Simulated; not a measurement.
# SrCo2As2 (I4/mmm): equation of state, part 4 of 4

How stiff is SrCo2As2 (I4/mmm)? Energies and pressures are computed at volumes on both sides of the relaxed cell and fitted.

DFT PBE, scalar-relativistic, plane waves, PAW.

**5. Scaling the volume by 1.040**

File input.yaml:

```yaml
crystal:
  lattice:
    - [3.9970994317, 0.0, 0.0]
    - [0.0, 3.9970994317, 0.0]
    - [0.0, 0.0, 11.9420399554]
  atoms:
    - { symbol: Sr, position: [0.0, 0.0, -1.65993e-05] }
    - { symbol: Co, position: [0.0, 0.5, 0.25], spin: 0.51 }
    - { symbol: Co, position: [0.5, 0.0, 0.25], spin: 0.51 }
    - { symbol: As, position: [0.0, 0.0, 0.3534045095] }
    - { symbol: As, position: [0.0, 0.0, 0.6465978223] }
    - { symbol: Sr, position: [0.5, 0.5, 0.5000165993] }
    - { symbol: Co, position: [0.5, 1.0, 0.75], spin: -0.51 }
    - { symbol: Co, position: [1.0, 0.5, 0.75], spin: -0.51 }
    - { symbol: As, position: [0.5, 0.5, 0.8534021777] }
    - { symbol: As, position: [0.5, 0.5, 1.1465954905] }
basis:
  ecutwfc: 420
  ecutrho_ratio: 4
kpoints:
  mp_grid: { grid: [10, 10, 4] }
hamiltonian:
  xc: pbe
scf:
  occupations: { method: gaussian, width: 0.05 }
output:
  forces: true
  stress: true
  eigenvalues: true
  populations: true
magnetization:
  spin_polarized: true
relax:
  f_tol: 0.01
  max_steps: 40
  cell: { stress_tol: 0.1, fix: [volume] }
```

Command:

```sh
$ dft run input.yaml --threads 4 --pin off --max-ram 10240MiB --backend cpu --events-out ev --progress --plain --runs-dir out
```

Standard output:

```text
Warning: RAYON_NUM_THREADS=4 ignored (pool sized by the plan → 4); use --threads N
Engine: dft, x86_64-unknown-linux-gnu
Pseudopotentials: kind: paw
Pseudopotential: Sr, paw, valence charge 10, recommended cutoff 420 eV (normal), Sr.paw
Pseudopotential: Co, paw, valence charge 17, recommended cutoff 420 eV (normal), Co.paw
Pseudopotential: As, paw, valence charge 15, recommended cutoff 420 eV (normal), As.paw
Functional definition: PBE
  parameter kappa = 0.804
  parameter beta = 0.06672455060314922
  exchange = pbe_x(kappa = kappa, mu = beta*pi^2/3)
  correlation = pbe_c(beta = beta)
Crystal: 10 atoms, lattice volume = 190.796 Å³
Basis set: ecut = 420 eV, 3703 PW (Γ), exchange–correlation on 54×54×160 points (8 copies of the dense FFT grid, shifted against one another)
Bands: 91, of which v1, the nominal top of the filled ones, is band 74 counted from 1 (73 counted from 0)
Symmetry: 16 space group operations
Space group: P4/nmm (ITA 129), of the structure as read, at distance tolerance 5.8e-5 Å
Magnetic group: BNS 129.411 (UNI 1071), of the structure as read, at distance tolerance 5.8e-5 Å
k-points: 63 of 400
Non-local potential: Sr, projectors of the file, l = 0: 3, l = 1: 2, l = 2: 2
Non-local potential: Co, projectors of the file, l = 0: 3, l = 1: 2, l = 2: 3, l = 3: 1
Non-local potential: As, projectors of the file, l = 0: 2, l = 1: 2, l = 2: 3, l = 3: 1
PAW form: soft (Blöchl's): semilocal exchange-correlation on the pseudo side does not see the compensation charge
PAW one-centre angular grid: Sr, 110 points (default); XC on 64 Gauss nodes
PAW one-centre angular grid: Co, 590 points (default); XC on 64 Gauss nodes
PAW one-centre angular grid: As, 590 points (default); XC on 64 Gauss nodes
Initial density: superposition of atomic densities (chi_scale 0.1, normalization cell, long waves kept (reshape's long-wave potential 0.02 eV rms))
Starting moments: Σ|m| = 2.04 μB on 4 of 10 sites
Starting magnetic order: compensated ferrimagnet; no operation exchanges its spin sublattices
Initial wavefunctions: pseudopotential atomic-orbital guess
Functional: x = pbe(κ = 0.804, μ = 0.2195149727645171), c = pbe(β = 0.06672455060314922)
SCF iter   1: F=—  HF=-47024.136453 eV  |F-HF|=—  |Δ(HF+E_count)|=         —  Δρ=5.87e-2 (↑5.87e-2 ↓5.87e-2)  dr2=2.28e1  dr2_m=6.09e-2  M=0.002 μB ∫|m|=1.720 μB  β_m=0.30  ethr=3.10e-3  ⟨swp⟩=7.0  Hψ=47336  notcnv=0  defer=204
Mixer restart at iter 1: flushing history
preconditioner: auto → Kerker (q_TF=auto, 2.615 Å⁻¹)  [metal: Δε(μ)=0.002 eV  Ē_g=8.779 eV  σ=0.050 eV  W_gap=0.03  n_scr=56 (ndim 8)  ℏωp=22.8 eV  f_vac=0.000  D(μ)=11.65/eV (n_scr^D=112)]
spin=Collinear: Kerker preconditioning applied to the charge; magnetization (m = ρ↑ − ρ↓) channel mixes plain (no charge-response kernel on spin).
SCF iter   2: F=—  HF=-47017.952680 eV  |F-HF|=—  |Δ(HF+E_count)|=    6.18e0  Δρ=1.37e-2 (↑1.37e-2 ↓1.37e-2)  dr2=1.77e0  dr2_m=4.36e-2  M=-0.001 μB ∫|m|=1.966 μB  β_m=0.30  ethr=3.10e-3  ⟨swp⟩=3.0  Hψ=23774  notcnv=0  defer=1194
SCF iter   3: F=—  HF=-47019.602939 eV  |F-HF|=—  |Δ(HF+E_count)|=    1.65e0  Δρ=1.24e-2 (↑1.24e-2 ↓1.24e-2)  dr2=1.02e0  dr2_m=4.25e-2  M=0.000 μB ∫|m|=1.998 μB  β_m=0.65  ethr=1.20e-3  ⟨swp⟩=2.0  Hψ=15657  notcnv=0  defer=1214
SCF iter   4: F=—  HF=-47023.192607 eV  |F-HF|=—  |Δ(HF+E_count)|=    3.59e0  Δρ=1.64e-2 (↑1.63e-2 ↓1.64e-2)  dr2=2.05e0  dr2_m=1.34e-2  M=-0.002 μB ∫|m|=2.067 μB  β_m=0.82  ethr=6.86e-4  ⟨swp⟩=3.0  Hψ=17412  notcnv=0  defer=1214
SCF iter   5: F=—  HF=-47023.597750 eV  |F-HF|=—  |Δ(HF+E_count)|=   4.05e-1  Δρ=4.94e-3 (↑4.94e-3 ↓4.73e-3)  dr2=1.23e-1  dr2_m=1.97e-3  M=0.011 μB ∫|m|=2.043 μB  β_m=0.79  ethr=6.86e-4  ⟨swp⟩=3.0  Hψ=23903  notcnv=0  defer=1198
SCF iter   6: F=—  HF=-47023.593771 eV  |F-HF|=—  |Δ(HF+E_count)|=         —  Δρ=3.85e-3 (↑1.76e-3 ↓3.85e-3)  dr2=6.57e-2  dr2_m=4.76e-3  M=-0.025 μB ∫|m|=2.112 μB  β_m=0.79  ethr=8.32e-5  ⟨swp⟩=2.1  Hψ=21411  notcnv=0  defer=1196
SCF iter   7: F=—  HF=-47023.591309 eV  |F-HF|=—  |Δ(HF+E_count)|=   2.46e-3  Δρ=4.13e-3 (↑4.13e-3 ↓2.65e-3)  dr2=7.61e-2  dr2_m=1.65e-3  M=0.031 μB ∫|m|=2.128 μB  β_m=0.67  ethr=4.44e-5  ⟨swp⟩=2.0  Hψ=22971  notcnv=0  defer=1209
SCF iter   8: F=—  HF=-47023.587259 eV  |F-HF|=—  |Δ(HF+E_count)|=   4.05e-3  Δρ=1.77e-3 (↑8.90e-4 ↓1.77e-3)  dr2=1.98e-2  dr2_m=5.74e-4  M=-0.012 μB ∫|m|=2.127 μB  β_m=0.67  ethr=4.44e-5  ⟨swp⟩=2.0  Hψ=15375  notcnv=0  defer=1202
SCF iter   9: F=—  HF=-47023.585678 eV  |F-HF|=—  |Δ(HF+E_count)|=   1.58e-3  Δρ=5.41e-4 (↑4.50e-4 ↓5.41e-4)  dr2=4.16e-3  dr2_m=2.83e-5  M=-0.002 μB ∫|m|=2.132 μB  β_m=0.72  ethr=1.34e-5  ⟨swp⟩=2.0  Hψ=13371  notcnv=0  defer=1208
SCF iter  10: F=—  HF=-47023.585538 eV  |F-HF|=—  |Δ(HF+E_count)|=   1.40e-4  Δρ=3.06e-4 (↑3.02e-4 ↓3.06e-4)  dr2=6.90e-4  dr2_m=1.09e-5  M=-0.001 μB ∫|m|=2.132 μB  β_m=0.86  ethr=2.81e-6  ⟨swp⟩=2.0  Hψ=13790  notcnv=0  defer=1208
SCF iter  11: F=—  HF=-47023.585603 eV  |F-HF|=—  |Δ(HF+E_count)|=   6.49e-5  Δρ=7.37e-5 (↑7.37e-5 ↓3.95e-5)  dr2=3.58e-5  dr2_m=1.34e-6  M=-0.001 μB ∫|m|=2.127 μB  β_m=0.88  ethr=4.66e-7  ⟨swp⟩=2.0  Hψ=14152  notcnv=0  defer=1208
SCF iter  12: F=—  HF=-47023.585606 eV  |F-HF|=—  |Δ(HF+E_count)|=   2.71e-6  Δρ=6.95e-5 (↑6.95e-5 ↓5.52e-5)  dr2=3.39e-5  dr2_m=7.66e-7  M=0.001 μB ∫|m|=2.126 μB  β_m=0.94  ethr=2.42e-8  ⟨swp⟩=2.0  Hψ=14494  notcnv=0  defer=1208
SCF iter  13: F=—  HF=-47023.585608 eV  |F-HF|=—  |Δ(HF+E_count)|=   2.61e-6  Δρ=5.56e-5 (↑4.76e-5 ↓5.56e-5)  dr2=2.25e-5  dr2_m=3.44e-7  M=0.001 μB ∫|m|=2.126 μB  β_m=0.76  ethr=2.29e-8  ⟨swp⟩=1.4  Hψ=11806  notcnv=0  defer=1208
SCF iter  14: F=—  HF=-47023.585607 eV  |F-HF|=—  |Δ(HF+E_count)|=   9.52e-7  Δρ=9.17e-6 (↑7.04e-6 ↓9.17e-6)  dr2=1.03e-6  dr2_m=4.94e-9  M=-0.000 μB ∫|m|=2.126 μB  β_m=0.74  ethr=1.52e-8  ⟨swp⟩=2.0  Hψ=12958  notcnv=0  defer=1208
SCF iter  15: F=—  HF=-47023.585607 eV  |F-HF|=—  |Δ(HF+E_count)|=   1.96e-8  Δρ=8.68e-6 (↑8.68e-6 ↓6.18e-6)  dr2=3.12e-7  dr2_m=3.81e-9  M=-0.000 μB ∫|m|=2.126 μB  β_m=0.73  ethr=6.99e-10  ⟨swp⟩=2.0  Hψ=14198  notcnv=0  defer=1208
SCF iter  16: F=—  HF=-47023.585607 eV  |F-HF|=—  |Δ(HF+E_count)|=   2.03e-8  Δρ=4.59e-6 (↑4.59e-6 ↓3.72e-6)  dr2=1.50e-7  dr2_m=6.16e-10  M=-0.000 μB ∫|m|=2.126 μB  β_m=0.63  ethr=2.11e-10  ⟨swp⟩=2.0  Hψ=18449  notcnv=0  defer=1208
SCF iter  17: F=—  HF=-47023.585607 eV  |F-HF|=—  |Δ(HF+E_count)|=   7.00e-9  Δρ=1.48e-6 (↑1.40e-6 ↓1.48e-6)  dr2=1.55e-8  dr2_m=2.23e-10  M=-0.000 μB ∫|m|=2.126 μB  β_m=0.81  ethr=1.01e-10  ⟨swp⟩=1.9  Hψ=12369  notcnv=0  defer=1208
SCF iter  18: F=-47023.585607 eV  HF=-47023.585607 eV  |F-HF|=4.45e-9  |Δ(HF+E_count)|=  3.78e-10  Δρ=8.76e-7 (↑8.76e-7 ↓6.48e-7)  dr2=4.78e-9  dr2_m=3.57e-11  M=-0.000 μB ∫|m|=2.126 μB  ethr=1.05e-11  ⟨swp⟩=9.4  Hψ=50867  notcnv=0
SCF 1 converged in 18 iterations: F = -47023.585607 eV  dr2 = 4.78e-9
relax step   1: F+E_penalty+E_count = -47023.58560730 eV  Δ(F+E_penalty+E_count) = +0.000e0 eV  max|allowed force component| = 1.739e-1 eV/Å  Δτ_max = 0.0000 Å  P = -3.058 GPa  Ω = 190.796 Å³  fix = [volume]  reactions: volume -3.058 GPa  (18 SCF iters, dr2 threshold 1.00e-7 eV, accepted)
[... 17 lines left out ...]
relax step   2: F+E_penalty+E_count = -47023.59066904 eV  Δ(F+E_penalty+E_count) = -5.062e-3 eV  max|allowed force component| = 4.693e-2 eV/Å  Δτ_max = 0.0109 Å  P = -2.717 GPa  Ω = 190.796 Å³  energy of the carried Pulay correction = -2.717e-17 eV  fix = [volume]  reactions: volume -2.717 GPa  (9 SCF iters, dr2 threshold 1.00e-6 eV, accepted)
[... 14 lines left out ...]
relax step   3: F+E_penalty+E_count = -47023.59107156 eV  Δ(F+E_penalty+E_count) = -4.025e-4 eV  max|allowed force component| = 1.469e-3 eV/Å  Δτ_max = 0.0041 Å  P = -2.587 GPa  Ω = 190.796 Å³  fix = [volume]  reactions: volume -2.587 GPa  (9 SCF iters, dr2 threshold 1.38e-7 eV, accepted)
[... 13 lines left out ...]
relax step   4: F+E_penalty+E_count = -47023.59107228 eV  Δ(F+E_penalty+E_count) = -7.220e-7 eV  max|allowed force component| = 1.441e-3 eV/Å  Δτ_max = 0.0000 Å  P = -2.586 GPa  Ω = 190.796 Å³  fix = [volume]  reactions: volume -2.586 GPa  stress off target by 7.58e-3 GPa on what of the cell is left free  SCF on the basis re-selected at this cell (its energy is not comparable with the rows above)  (6 SCF iters)
basis re-selected at this cell: Δ(F+E_penalty+E_count) = -7.220e-7 eV, ΔP = +0.000 GPa vs the last step (what re-selecting the basis moved, of the pressure what is left beyond the Pulay correction that the steps carried, after the strain that the cell walked since its last selection, with what the two solves' SCF thresholds leave and, on support functions, any second-order correction that the steps lacked; it is no measure of the basis error at this ecutwfc). The dense FFT grid was sized anew with the basis: this SCF ran on 27×27×81 points, the steps before it on 27×27×80, so part of this shift can come from that change (see relax.cell in the input reference). This SCF's stress stands 7.58e-3 GPa from its target on what of the cell is left free (relax.cell.stress_tol is 1.00e-1 GPa) and its largest allowed force component is 1.44e-3 eV/Å (relax.f_tol is 1.00e-2 eV/Å): within both
SCF converged after 6 iterations
Magnetization: -0.0003 μB (73.9999 up, 74.0001 down)
Absolute magnetization: 2.1338 μB (∫|ρ↑−ρ↓|, with the PAW one-centre terms)
Spin contamination: 0.8684 ħ² per cell (⟨S²⟩ above its minimum at these occupations)
Per-site moments (μB) at R_I (Å): [(-6.141964122615883e-6, 1.3743764487060903), (0.48373166141106044, 0.9656278397114603), (0.4837316614110601, 0.9656278397114603), (-0.001451288373033494, 0.9656278397114603), (0.0014492518647206299, 0.9656237416165905), (-6.141964123290014e-6, 1.3743764487060903), (-0.4838313438489888, 0.9656237416165901), (-0.4838313438489885, 0.9656237416165901), (0.0014492518647208933, 0.9656237416165901), (-0.0014512883730333566, 0.9656278397114608)]
Free energy (F): -47023.591072 eV
Harris-Foulkes:  -47023.591072 eV  (|F-HF|=9.46e-11)
Internal energy: -47023.582227 eV  (E = F + TS)
E sigma→0 (E₀):  -47023.586649 eV
Entropy (-TS):   -0.008846 eV (-0.885 meV/atom)
Fermi energy:    12.242760 eV
--- Per-component energies (eV) ---
  E_band       = -2337.146253
  E_kinetic    = 2722.973688
  E_local      = -26837.235574  (includes V_loc(G=0)·N_el)
  E_nonlocal   = -439.972248
  E_hartree    = 12408.193110
  E_xc         = -1299.419494
  E_vxc        = -1462.201829  (∫ρ·V_xc dr)
  E_paw        = -18807.374578  (= ΣΔE_a)
  E_vpaw       = -1137.095022  (= ΣTr[D̂ρ^β])
  E_aug_tail   = 0.000409  (compensation charges beyond the density's cutoff)
  E_ewald      = -14770.747539
  E_smearing   = -0.008846  (= −TS)
  E_closure    = 0.000000  (closes the sum)
  Σ components = -47023.591072   (vs F -47023.591072, Δ=0.00e0)
--- Forces (eV/Å), atoms counted from 1 ---
  atom   1  Sr     0.00000000     0.00000000     0.00034029
  atom   2  Co    -0.00000000     0.00000000     0.00000000
  atom   3  Co     0.00000000     0.00000000    -0.00000000
  atom   4  As     0.00000000     0.00000000     0.00134243
  atom   5  As    -0.00000000     0.00000000    -0.00144134
  atom   6  Sr    -0.00000000     0.00000000    -0.00034029
  atom   7  Co    -0.00000000     0.00000000     0.00000000
  atom   8  Co     0.00000000     0.00000000    -0.00000000
  atom   9  As     0.00000000     0.00000000     0.00144134
  atom  10  As    -0.00000000     0.00000000    -0.00134243
  max |Σ_I F_I| component: 8.33e-17 eV/Å
--- Stress (GPa, compression-positive) ---
       -2.590007       0.000000       0.000000
        0.000000      -2.590007      -0.000000
        0.000000      -0.000000      -2.578639
  P = ⅓ Tr σ = -2.5862 GPa (-25.862 kbar)
--- Band table (eV; the first three rows and the last of 126) ---
  k-point 0 ↑: bands = ["-82.7690", "-82.7620", "-82.1931", "-82.1859", "-46.2038", "-46.2038", "-46.1622", "-46.1622", "-45.8743", "-45.8655", "-45.5755", "-45.5755", "-45.5329", "-45.5329", "-45.4465", "-45.4375", "-23.4649", "-23.4649", "-23.3783", "-23.3783", "-23.3773", "-23.3773", "-23.3769", "-23.3769", "-23.3759", "-23.3759", "-23.3707", "-23.3702", "-23.3678", "-23.3672", "-23.3670", "-23.3656", "-23.3651", "-23.3637", "-23.3536", "-23.3533", "-23.3518", "-23.3515", "-5.5104", "-5.4893", "-5.4408", "-5.4408", "-5.4408", "-5.4408", "-0.4030", "-0.0088", "0.9145", "1.4667", "6.8090", "7.4152", "8.4393", "8.5266", "8.6638", "8.6638", "8.8436", "8.8436", "9.2532", "9.2669", "9.2669", "9.3376", "9.3376", "10.0091", "10.7156", "11.1246", "11.1816", "11.2730", "11.5337", "11.5531", "11.5591", "11.5591", "11.8644", "11.8719", "11.8719", "12.1931", "12.5122", "13.0898", "13.5757", "14.2025", "14.2025", "14.4104", "14.4104", "14.5642", "14.8754", "15.2742", "16.3074", "16.3164", "16.7688", "17.1351", "17.1760", "17.3089", "17.3102"]
[... 3 lines left out ...]
--- Relaxed structure (3 steps of the walk, 3 accepted, 1 SCFs on fresh bases) ---
  F+E_penalty+E_count = -47023.59107228 eV   max|allowed force component| = 1.441e-3 eV/Å   (the final SCF, on the basis selected at the relaxed cell)
  cell:  # Å, volume = 190.7956 Å³
    - [3.9921824429204498, -3.342996882826278e-35, 0.0]
    - [-3.342996882826278e-35, 3.9921824429204498, 0.0]
    - [0.0, 0.0, 11.971475001510667]
  atoms:
    - { symbol: Sr, position: [-3.952527162511002e-37, -7.528623166687623e-37, -1.2929239610549165e-5] }
    - { symbol: Co, position: [-3.952527162511002e-37, 0.49999999999999994, 0.25] }
    - { symbol: Co, position: [0.49999999999999994, -1.5998324229211205e-36, 0.25] }
    - { symbol: As, position: [2.61619655042395e-36, 6.587545270851671e-37, 0.352151941601961] }
    - { symbol: As, position: [-1.1481150329198628e-36, -9.410778958359529e-38, 0.6478496469608238] }
    - { symbol: Sr, position: [0.49999999999999994, 0.49999999999999994, 0.5000129292396104] }
    - { symbol: Co, position: [0.49999999999999994, 0.9999999999999999, 0.7499999999999999] }
    - { symbol: Co, position: [0.9999999999999999, 0.49999999999999994, 0.7499999999999999] }
    - { symbol: As, position: [0.49999999999999994, 0.49999999999999994, 0.852150353039176] }
    - { symbol: As, position: [0.49999999999999994, 0.49999999999999994, 1.1478480583980388] }
--- Löwdin populations: 10 sites ---
  site symbol       q [e]    m [muB]
     0     Sr      8.4202    -0.0000
     1     Co     16.6235     0.4769
     2     Co     16.6235     0.4769
     3     As     15.7450     0.0171
     4     As     15.7450    -0.0172
     5     Sr      8.4202    -0.0000
     6     Co     16.6235    -0.4770
     7     Co     16.6235    -0.4770
     8     As     15.7450    -0.0172
     9     As     15.7450     0.0171
  spilling = 0.011389 (of n_electrons = 148.000000)
```

It took 65 s on 4 threads of AMD EPYC 9R45 (Zen 5), shared host; peak memory 1.8 GiB.

How the relaxation went:

| step | energy from step 1 (meV/atom) | largest force component (eV/Å) | pressure (GPa) | volume (Å³/atom) |
| --- | --- | --- | --- | --- |
| 1 | 0.0 | 0.174 | -3.06 | 19.080 |
| 2 | -0.5 | 0.047 | -2.72 | 19.080 |
| 3 | -0.5 | 0.001 | -2.59 | 19.080 |
| 4 | -0.5 | 0.001 | -2.59 | 19.080 |

Step 1 is the start. Step 4 repeats the geometry before it on a plane-wave basis chosen anew for the final cell, which leaves the energy as it was.

In short: volume 19.080 Å³/atom, pressure -2.59 GPa, metallic, moments in the atoms' spheres Co 0.48, -0.48 μB.

**6. Energy and pressure against volume**

Energies have the smearing extrapolated to zero and count from the lowest point.

| volume (Å³/atom) | energy (meV/atom) | pressure (GPa) | gap (eV) | moment of atom 2 (μB) |
| --- | --- | --- | --- | --- |
| 17.612 | 6.90 | 3.16 | metal | 0.44 |
| 17.979 | 1.64 | 1.52 | metal | 0.43 |
| 18.346 | 0.00 | 0.00 | metal | 0.44 |
| 18.713 | 1.60 | -1.35 | metal | 0.46 |
| 19.080 | 6.13 | -2.59 | metal | 0.48 |

volume (Å³/atom), energy (meV/atom) and a bar:
```
    17.61        6.9 ##############################
    17.98        1.6 #######
    18.35        0.0 
    18.71        1.6 #######
    19.08        6.1 ###########################
```

**7. Results**

The summary covers parts 1 to 4.

```
          quantity           value
                V0  18.342 Å³/atom
                B0          71 GPa
scatter of the fit  0.001 meV/atom
```

**Reading.** A third-order Birch–Murnaghan fit puts the minimum at 18.34 Å³/atom with a bulk modulus of 71 GPa. One per cent of compression takes about 0.71 GPa. These are values at 0 K without zero-point motion.
